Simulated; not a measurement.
# SiO2: gradients and densities at the nuclei, part 3 of 3

What field gradients would nuclear probes meet in SiO2? The gradients are computed first, then checked by further runs. The cell is a computed entry of the Materials Project. Planned: a single point, then r2SCAN, then a check of preconditioner with lower_state_search.

DFT, PBE, plane-wave PAW, default files, scalar-relativistic, as far as a step names no other. Earlier steps stand in the parts before.

## Step 4: A check on settings: scf.mixing.preconditioner = local_kerker, scf.lower_state_search = light

Input file input.yaml:

```yaml
crystal:
  lattice:
    - [7.52578722, 0.0, 0.0]
    - [0.0, 7.52578722, 0.0]
    - [0.0, 0.0, 8.68358089]
  atoms:
    - { symbol: Si, position: [0.91597476, 0.08402524, 0.25] }
    - { symbol: Si, position: [0.37979734, 0.82611476, 0.99700326] }
    - { symbol: Si, position: [0.82611476, 0.37979734, 0.00299674] }
    - { symbol: Si, position: [0.12020266, 0.32611476, 0.75299674] }
    - { symbol: Si, position: [0.87979734, 0.67388524, 0.25299674] }
    - { symbol: Si, position: [0.58402524, 0.58402524, 0.5] }
    - { symbol: Si, position: [0.67388524, 0.87979734, 0.74700326] }
    - { symbol: Si, position: [0.41597476, 0.41597476, 0.0] }
    - { symbol: Si, position: [0.17388524, 0.62020266, 0.50299674] }
    - { symbol: Si, position: [0.32611476, 0.12020266, 0.24700326] }
    - { symbol: Si, position: [0.62020266, 0.17388524, 0.49700326] }
    - { symbol: Si, position: [0.08402524, 0.91597476, 0.75] }
    - { symbol: O, position: [0.37609082, 0.94462553, 0.15050774] }
    - { symbol: O, position: [0.37959727, 0.6159041, 0.45371827] }
    - { symbol: O, position: [0.79647862, 0.13624617, 0.39673274] }
    - { symbol: O, position: [0.87959727, 0.8840959, 0.79628173] }
    - { symbol: O, position: [0.62390918, 0.05537447, 0.65050774] }
    - { symbol: O, position: [0.8840959, 0.87959727, 0.20371827] }
    - { symbol: O, position: [0.20352138, 0.86375383, 0.89673274] }
    - { symbol: O, position: [0.94462553, 0.37609082, 0.84949226] }
    - { symbol: O, position: [0.87609082, 0.55537447, 0.09949226] }
    - { symbol: O, position: [0.05537447, 0.62390918, 0.34949226] }
    - { symbol: O, position: [0.12040273, 0.1159041, 0.29628173] }
    - { symbol: O, position: [0.29647862, 0.36375383, 0.85326726] }
    - { symbol: O, position: [0.12390918, 0.44462553, 0.59949226] }
    - { symbol: O, position: [0.6159041, 0.37959727, 0.54628173] }
    - { symbol: O, position: [0.44462553, 0.12390918, 0.40050774] }
    - { symbol: O, position: [0.13624617, 0.79647862, 0.60326726] }
    - { symbol: O, position: [0.63624617, 0.70352138, 0.64673274] }
    - { symbol: O, position: [0.55537447, 0.87609082, 0.90050774] }
    - { symbol: O, position: [0.1159041, 0.12040273, 0.70371827] }
    - { symbol: O, position: [0.62040273, 0.3840959, 0.95371827] }
    - { symbol: O, position: [0.70352138, 0.63624617, 0.35326726] }
    - { symbol: O, position: [0.3840959, 0.62040273, 0.04628173] }
    - { symbol: O, position: [0.36375383, 0.29647862, 0.14673274] }
    - { symbol: O, position: [0.86375383, 0.20352138, 0.10326726] }
kpoints:
  mp_grid: { grid: [3, 3, 3] }
scf:
  occupations: { method: fermi_dirac, width: 0.02 }
  mixing: { preconditioner: local_kerker }
  lower_state_search: light
hamiltonian:
  xc: pbe
  pseudopotentials: { kind: paw }
output:
  forces: true
  stress: true
  populations: true
  efg: { quadrupole_moments_barn: { O: -0.02558 }, contact_densities: true }
```

The run is started by

```console
$ dft run input.yaml --threads 1 --pin off --max-ram 2560MiB --backend cpu --events-out ev --progress --plain --runs-dir out
```

What it wrote:

```text
Warning: RAYON_NUM_THREADS=1 ignored (pool sized by the plan → 1); use --threads N
Engine: dft, aarch64-unknown-linux-gnu
Pseudopotentials: kind: paw
Pseudopotential: Si, paw, valence charge 4, recommended cutoff 420 eV (normal), Si.paw
Pseudopotential: O, paw, valence charge 6, recommended cutoff 420 eV (normal), O.paw
Functional definition: PBE
  parameter kappa = 0.804
  parameter beta = 0.06672455060314922
  exchange = pbe_x(kappa = kappa, mu = beta*pi^2/3)
  correlation = pbe_c(beta = beta)
Crystal: 36 atoms, lattice volume = 491.816 Å³
Basis set: ecut = 420 eV, 9645 PW (Γ), exchange–correlation on 108×108×120 points (8 copies of the dense FFT grid, shifted against one another)
Bands: 132, of which v1, the nominal top of the filled ones, is band 96 counted from 1 (95 counted from 0)
Symmetry: 8 space group operations
Space group: P43212 (ITA 96), of the structure as read, at distance tolerance 7.9e-5 Å
k-points: 6 of 27
Non-local potential: Si, projectors of the file, l = 0: 2, l = 1: 2, l = 2: 2
Non-local potential: O, projectors of the file, l = 0: 2, l = 1: 2, l = 2: 1
PAW form: soft (Blöchl's): semilocal exchange-correlation on the pseudo side does not see the compensation charge
PAW one-centre angular grid: Si, 110 points (default); XC on 64 Gauss nodes
PAW one-centre angular grid: O, 110 points (default); XC on 64 Gauss nodes
Initial density: superposition of atomic densities (neutral atoms: chi_scale 0, normalization atom), corrected by the library's trained network
Initial wavefunctions: pseudopotential atomic-orbital guess
Functional: x = pbe(κ = 0.804, μ = 0.2195149727645171), c = pbe(β = 0.06672455060314922)
SCF iter   1: F=—  HF=-21288.541504 eV  |F-HF|=—  |Δ(HF+E_count)|=         —  Δρ=1.60e-3  dr2=9.46e-3  ethr=1.77e-3  ⟨swp⟩=7.0  Hψ=3852  notcnv=0  defer=100
SCF iter   2: F=—  HF=-21288.546343 eV  |F-HF|=—  |Δ(HF+E_count)|=   4.84e-3  Δρ=6.22e-4  dr2=1.37e-3  ethr=4.93e-6  ⟨swp⟩=2.3  Hψ=1380  notcnv=0  defer=182
SCF iter   3: F=—  HF=-21288.548137 eV  |F-HF|=—  |Δ(HF+E_count)|=   1.79e-3  Δρ=2.15e-4  dr2=2.25e-4  ethr=7.12e-7  ⟨swp⟩=2.3  Hψ=1027  notcnv=0  defer=182
SCF iter   4: F=—  HF=-21288.548311 eV  |F-HF|=—  |Δ(HF+E_count)|=   1.73e-4  Δρ=4.40e-5  dr2=7.75e-6  ethr=1.17e-7  ⟨swp⟩=2.0  Hψ=1042  notcnv=0  defer=182
SCF iter   5: F=—  HF=-21288.546285 eV  |F-HF|=—  |Δ(HF+E_count)|=   2.03e-3  Δρ=8.13e-6  dr2=2.62e-7  ethr=4.04e-9  ⟨swp⟩=2.0  Hψ=1186  notcnv=0  defer=182
SCF iter   6: F=-21288.546285 eV  HF=-21288.546285 eV  |F-HF|=2.54e-8  |Δ(HF+E_count)|=   5.91e-8  Δρ=4.27e-6  dr2=5.17e-8  ethr=5.21e-11  ⟨swp⟩=15.0  Hψ=4693  notcnv=0
SCF 1 converged in 6 iterations: F = -21288.546285 eV  dr2 = 5.17e-8
SCF converged after 6 iterations
Free energy (F): -21288.546285 eV
Harris-Foulkes:  -21288.546285 eV  (|F-HF|=2.54e-8)
Internal energy: -21288.546285 eV  (E = F + TS)
E sigma→0 (E₀):  -21288.546285 eV
Fermi energy:    4.684475 eV
--- Per-component energies (eV) ---
  E_band       = -973.644012
  E_kinetic    = 4840.058688
  E_local      = -12754.230669  (includes V_loc(G=0)·N_el)
  E_nonlocal   = 1444.447686
  E_hartree    = 4632.339753
  E_xc         = -2451.747412
  E_vxc        = -2845.822772  (∫ρ·V_xc dr)
  E_paw        = -9978.337860  (= ΣΔE_a)
  E_vpaw       = -922.843880  (= ΣTr[D̂ρ^β])
  E_aug_tail   = 0.062946  (compensation charges beyond the density's cutoff)
  E_ewald      = -7021.139417
  E_smearing   = -0.000000  (= −TS)
  E_closure    = 0.000000  (closes the sum)
  Σ components = -21288.546285   (vs F -21288.546285, Δ=0.00e0)
--- Forces (eV/Å), atoms counted from 1 ---
  atom   1  Si    -0.02329365     0.02329365    -0.00000000
  atom   2  Si    -0.02575757     0.00830342    -0.08510166
  atom   3  Si     0.00830342    -0.02575757     0.08510166
  atom   4  Si     0.02575757     0.00830342     0.08510166
  atom   5  Si    -0.02575757    -0.00830342     0.08510166
  atom   6  Si     0.02329365     0.02329365     0.00000000
  atom   7  Si    -0.00830342    -0.02575757    -0.08510166
  atom   8  Si    -0.02329365    -0.02329365     0.00000000
  atom   9  Si    -0.00830342     0.02575757     0.08510166
  atom  10  Si     0.00830342     0.02575757    -0.08510166
  atom  11  Si     0.02575757    -0.00830342    -0.08510166
  atom  12  Si     0.02329365    -0.02329365    -0.00000000
  atom  13  O      0.11260144    -0.15923118     0.15442161
  atom  14  O     -0.00562200     0.07209429    -0.26612813
  atom  15  O      0.12415283     0.04066036     0.12996703
  atom  16  O     -0.00562200    -0.07209429     0.26612813
  atom  17  O     -0.11260144     0.15923118     0.15442161
  atom  18  O     -0.07209429    -0.00562200    -0.26612813
  atom  19  O     -0.12415283    -0.04066036     0.12996703
  atom  20  O     -0.15923118     0.11260144    -0.15442161
  atom  21  O      0.11260144     0.15923118    -0.15442161
  atom  22  O      0.15923118    -0.11260144    -0.15442161
  atom  23  O      0.00562200     0.07209429     0.26612813
  atom  24  O      0.12415283    -0.04066036    -0.12996703
  atom  25  O     -0.11260144    -0.15923118    -0.15442161
  atom  26  O      0.07209429    -0.00562200     0.26612813
  atom  27  O     -0.15923118    -0.11260144     0.15442161
  atom  28  O      0.04066036     0.12415283    -0.12996703
  atom  29  O      0.04066036    -0.12415283     0.12996703
  atom  30  O      0.15923118     0.11260144     0.15442161
  atom  31  O      0.07209429     0.00562200    -0.26612813
  atom  32  O      0.00562200    -0.07209429    -0.26612813
  atom  33  O     -0.12415283     0.04066036    -0.12996703
  atom  34  O     -0.07209429     0.00562200     0.26612813
  atom  35  O     -0.04066036     0.12415283     0.12996703
  atom  36  O     -0.04066036    -0.12415283    -0.12996703
  max |Σ_I F_I| component: 4.16e-17 eV/Å
--- Stress (GPa, compression-positive) ---
        4.991769       0.000000       0.000000
        0.000000       4.991769       0.000000
        0.000000       0.000000       5.025136
  P = ⅓ Tr σ = 5.0029 GPa (50.029 kbar)
--- PAW observables at the nuclei: V_zz in 10²¹ V/m², potentials from the cell's mean, atoms counted from 1 ---
  atom   1  Si V_zz =    +0.885719   η = 0.1169   by run symmetry: allowed
            electrostatic potential = -1354.143748 V   contact ρ = 12800.831835 e/Å³
  atom   2  Si V_zz =    -0.800744   η = 0.5961   by run symmetry: allowed
            electrostatic potential = -1354.148543 V   contact ρ = 12800.822426 e/Å³
  atom   3  Si V_zz =    -0.800744   η = 0.5961   by run symmetry: allowed
            electrostatic potential = -1354.148543 V   contact ρ = 12800.822426 e/Å³
  atom   4  Si V_zz =    -0.800744   η = 0.5961   by run symmetry: allowed
            electrostatic potential = -1354.148543 V   contact ρ = 12800.822426 e/Å³
  atom   5  Si V_zz =    -0.800744   η = 0.5961   by run symmetry: allowed
            electrostatic potential = -1354.148543 V   contact ρ = 12800.822426 e/Å³
  atom   6  Si V_zz =    +0.885719   η = 0.1169   by run symmetry: allowed
            electrostatic potential = -1354.143748 V   contact ρ = 12800.831835 e/Å³
  atom   7  Si V_zz =    -0.800744   η = 0.5961   by run symmetry: allowed
            electrostatic potential = -1354.148543 V   contact ρ = 12800.822426 e/Å³
  atom   8  Si V_zz =    +0.885719   η = 0.1169   by run symmetry: allowed
            electrostatic potential = -1354.143748 V   contact ρ = 12800.831835 e/Å³
  atom   9  Si V_zz =    -0.800744   η = 0.5961   by run symmetry: allowed
            electrostatic potential = -1354.148543 V   contact ρ = 12800.822426 e/Å³
  atom  10  Si V_zz =    -0.800744   η = 0.5961   by run symmetry: allowed
            electrostatic potential = -1354.148543 V   contact ρ = 12800.822426 e/Å³
  atom  11  Si V_zz =    -0.800744   η = 0.5961   by run symmetry: allowed
            electrostatic potential = -1354.148543 V   contact ρ = 12800.822426 e/Å³
  atom  12  Si V_zz =    +0.885719   η = 0.1169   by run symmetry: allowed
            electrostatic potential = -1354.143748 V   contact ρ = 12800.831835 e/Å³
  atom  13  O  V_zz =    +9.694219   η = 0.1045   by run symmetry: allowed   C_q = -5.9961 MHz
            electrostatic potential = -618.527773 V   contact ρ = 2153.141374 e/Å³
  atom  14  O  V_zz =    +9.530781   η = 0.1412   by run symmetry: allowed   C_q = -5.8950 MHz
            electrostatic potential = -618.558812 V   contact ρ = 2153.309022 e/Å³
  atom  15  O  V_zz =    +9.802197   η = 0.0442   by run symmetry: allowed   C_q = -6.0629 MHz
            electrostatic potential = -618.479494 V   contact ρ = 2153.070010 e/Å³
  atom  16  O  V_zz =    +9.530781   η = 0.1412   by run symmetry: allowed   C_q = -5.8950 MHz
            electrostatic potential = -618.558812 V   contact ρ = 2153.309022 e/Å³
  atom  17  O  V_zz =    +9.694219   η = 0.1045   by run symmetry: allowed   C_q = -5.9961 MHz
            electrostatic potential = -618.527773 V   contact ρ = 2153.141374 e/Å³
  atom  18  O  V_zz =    +9.530781   η = 0.1412   by run symmetry: allowed   C_q = -5.8950 MHz
            electrostatic potential = -618.558812 V   contact ρ = 2153.309022 e/Å³
  atom  19  O  V_zz =    +9.802197   η = 0.0442   by run symmetry: allowed   C_q = -6.0629 MHz
            electrostatic potential = -618.479494 V   contact ρ = 2153.070010 e/Å³
  atom  20  O  V_zz =    +9.694219   η = 0.1045   by run symmetry: allowed   C_q = -5.9961 MHz
            electrostatic potential = -618.527773 V   contact ρ = 2153.141374 e/Å³
  atom  21  O  V_zz =    +9.694219   η = 0.1045   by run symmetry: allowed   C_q = -5.9961 MHz
            electrostatic potential = -618.527773 V   contact ρ = 2153.141374 e/Å³
  atom  22  O  V_zz =    +9.694219   η = 0.1045   by run symmetry: allowed   C_q = -5.9961 MHz
            electrostatic potential = -618.527773 V   contact ρ = 2153.141374 e/Å³
  atom  23  O  V_zz =    +9.530781   η = 0.1412   by run symmetry: allowed   C_q = -5.8950 MHz
            electrostatic potential = -618.558812 V   contact ρ = 2153.309022 e/Å³
  atom  24  O  V_zz =    +9.802197   η = 0.0442   by run symmetry: allowed   C_q = -6.0629 MHz
            electrostatic potential = -618.479494 V   contact ρ = 2153.070010 e/Å³
  atom  25  O  V_zz =    +9.694219   η = 0.1045   by run symmetry: allowed   C_q = -5.9961 MHz
            electrostatic potential = -618.527773 V   contact ρ = 2153.141374 e/Å³
  atom  26  O  V_zz =    +9.530781   η = 0.1412   by run symmetry: allowed   C_q = -5.8950 MHz
            electrostatic potential = -618.558812 V   contact ρ = 2153.309022 e/Å³
  atom  27  O  V_zz =    +9.694219   η = 0.1045   by run symmetry: allowed   C_q = -5.9961 MHz
            electrostatic potential = -618.527773 V   contact ρ = 2153.141374 e/Å³
  atom  28  O  V_zz =    +9.802197   η = 0.0442   by run symmetry: allowed   C_q = -6.0629 MHz
            electrostatic potential = -618.479494 V   contact ρ = 2153.070010 e/Å³
  atom  29  O  V_zz =    +9.802197   η = 0.0442   by run symmetry: allowed   C_q = -6.0629 MHz
            electrostatic potential = -618.479494 V   contact ρ = 2153.070010 e/Å³
  atom  30  O  V_zz =    +9.694219   η = 0.1045   by run symmetry: allowed   C_q = -5.9961 MHz
            electrostatic potential = -618.527773 V   contact ρ = 2153.141374 e/Å³
  atom  31  O  V_zz =    +9.530781   η = 0.1412   by run symmetry: allowed   C_q = -5.8950 MHz
            electrostatic potential = -618.558812 V   contact ρ = 2153.309022 e/Å³
  atom  32  O  V_zz =    +9.530781   η = 0.1412   by run symmetry: allowed   C_q = -5.8950 MHz
            electrostatic potential = -618.558812 V   contact ρ = 2153.309022 e/Å³
  atom  33  O  V_zz =    +9.802197   η = 0.0442   by run symmetry: allowed   C_q = -6.0629 MHz
            electrostatic potential = -618.479494 V   contact ρ = 2153.070010 e/Å³
  atom  34  O  V_zz =    +9.530781   η = 0.1412   by run symmetry: allowed   C_q = -5.8950 MHz
            electrostatic potential = -618.558812 V   contact ρ = 2153.309022 e/Å³
  atom  35  O  V_zz =    +9.802197   η = 0.0442   by run symmetry: allowed   C_q = -6.0629 MHz
            electrostatic potential = -618.479494 V   contact ρ = 2153.070010 e/Å³
  atom  36  O  V_zz =    +9.802197   η = 0.0442   by run symmetry: allowed   C_q = -6.0629 MHz
            electrostatic potential = -618.479494 V   contact ρ = 2153.070010 e/Å³
--- Band table (eV; the first three rows and the last of 6) ---
  k-point 0: bands = ["-17.5718", "-17.1022", "-17.1022", "-17.0846", "-16.6697", "-16.6697", "-16.6643", "-16.1338", "-16.1255", "-16.1255", "-16.1138", "-16.1083", "-15.5038", "-15.5038", "-15.5006", "-15.4952", "-15.4936", "-15.4908", "-15.4905", "-15.4905", "-15.4859", "-15.4807", "-15.4807", "-15.4573", "-6.7569", "-6.7241", "-6.7096", "-6.6571", "-6.6571", "-5.6883", "-5.6883", "-5.6465", "-4.9620", "-4.6023", "-4.6023", "-3.7984", "-3.6986", "-3.6986", "-3.6018", "-3.5516", "-3.5318", "-3.5226", "-3.5226", "-3.3652", "-3.3113", "-3.3113", "-3.0885", "-3.0855", "-1.5905", "-1.4481", "-1.4481", "-1.2334", "-1.1016", "-1.0486", "-1.0486", "-0.8894", "-0.8817", "-0.8817", "-0.7368", "-0.6584", "-0.5195", "-0.5195", "-0.5142", "-0.2957", "-0.2240", "-0.1526", "-0.1526", "-0.0728", "-0.0248", "0.1129", "0.1305", "0.1305", "0.1317", "0.2669", "0.2669", "0.4091", "0.6527", "0.6755", "0.6877", "0.6877", "0.7065", "0.9263", "0.9454", "0.9454", "0.9885", "1.0953", "1.2064", "1.2064", "1.2720", "1.2853", "1.3278", "1.3278", "1.5458", "1.5976", "1.5976", "1.7370", "7.5588", "9.9649", "9.9649", "10.3313", "10.5640", "10.6316", "10.7465", "10.7465", "10.8433", "11.1524", "11.1768", "11.1768", "11.3160", "11.3484", "11.3484", "11.4777", "11.5723", "11.5723", "11.8221", "11.9377", "12.0335", "12.0335", "12.3726", "12.5368", "12.5368", "12.6069", "12.6984", "12.7422", "12.7739", "12.8904", "12.9893", "12.9893", "13.2209", "13.2209", "13.3067", "13.8339"]
[... 3 lines left out ...]
--- Löwdin populations: 36 sites ---
  site symbol       q [e]
     0     Si      2.1966
     1     Si      2.1942
     2     Si      2.1942
     3     Si      2.1942
     4     Si      2.1942
     5     Si      2.1966
     6     Si      2.1942
     7     Si      2.1966
     8     Si      2.1942
     9     Si      2.1942
    10     Si      2.1942
    11     Si      2.1966
    12      O      6.7939
    13      O      6.7900
    14      O      6.8012
    15      O      6.7900
    16      O      6.7939
    17      O      6.7900
    18      O      6.8012
    19      O      6.7939
    20      O      6.7939
    21      O      6.7939
    22      O      6.7900
    23      O      6.8012
    24      O      6.7939
    25      O      6.7900
    26      O      6.7939
    27      O      6.8012
    28      O      6.8012
    29      O      6.7939
    30      O      6.7900
    31      O      6.7900
    32      O      6.8012
    33      O      6.7900
    34      O      6.8012
    35      O      6.8012
  spilling = 0.013433 (of n_electrons = 192.000000)
```

It took 74 s on 1 thread of Arm Neoverse V1, shared host; peak memory 0.81 GiB.

At the end: gap on the mesh 5.81 eV, largest force 0.276 eV/Å, pressure 5.0 GPa.

Against step 2 (V_zz in 10²¹ V/m²):

```csv
site,atoms,"V_zz, PBE","V_zz, new settings","η, PBE","η, new settings"
Si1,"1, 6, 8, …",0.89,0.89,0.12,0.12
Si2,"2, 3, 4, …",-0.80,-0.80,0.60,0.60
O13,"13, 17, 20, …",9.69,9.69,0.10,0.10
O14,"14, 16, 18, …",9.53,9.53,0.14,0.14
O15,"15, 19, 24, …",9.80,9.80,0.04,0.04
```

The sizes of the gradients above 0.15 moved by less than 0.1 % at any site. The free energy stayed within 0.1 meV/atom.

## Step 5: Simulated spectra, from step 2

¹⁷O (I = 5/2, Q = -25.58 mb) in zero field: pure quadrupole lines, for atoms at rest. Strengths are squared matrix elements for a powder, against the strongest line of the same site.

```csv
site,count,line (MHz),strength
O13,8,0.910,1.00
O13,8,1.79,0.63
O14,8,0.903,1.00
O14,8,1.76,0.64
O15,8,0.911,1.00
O15,8,1.82,0.63
```

## Step 6: Results

This closing draws on all 3 parts.

| quantity | value |
| --- | --- |
| state (step 2) | gap on the mesh 5.81 eV, largest force 0.276 eV/Å, pressure 5.0 GPa |
| V_zz by site, step 2 (10²¹ V/m²) | Si1 0.89, Si2 -0.80, O13 9.69, O14 9.53, O15 9.80 |
| largest C_Q in size, step 2 | 6.06 MHz, ¹⁷O at O15 |
| step 3 (functional r2SCAN) against step 2 | 1.8 % in the median, 6 % at the site that moves most (small gradients counted from 0.15; Si1, 0.89 to 0.83) |
| step 4 (scf.mixing.preconditioner = local_kerker, scf.lower_state_search = light) against step 2 | less than 0.1 % at any site |

What this shows: The largest gradient sits at O15 (2 Si at 1.61 Å, angle 159°). The atoms are not relaxed at this level (largest force 0.28 eV/Å). Going from PBE to r2SCAN moves the gradients by up to 6 % at the worst site (1.8 % in the median). The highest ¹⁷O quadrupole line lies at 1.82 MHz, for nuclei at rest; thermal motion mostly lowers such lines a little. At this cell the PBE pressure is 5 GPa, so with PBE the cell would grow if it were relaxed.

These are semilocal Kohn-Sham gaps, which aren't the measured quantity. Such gaps usually fall short of the measured ones.
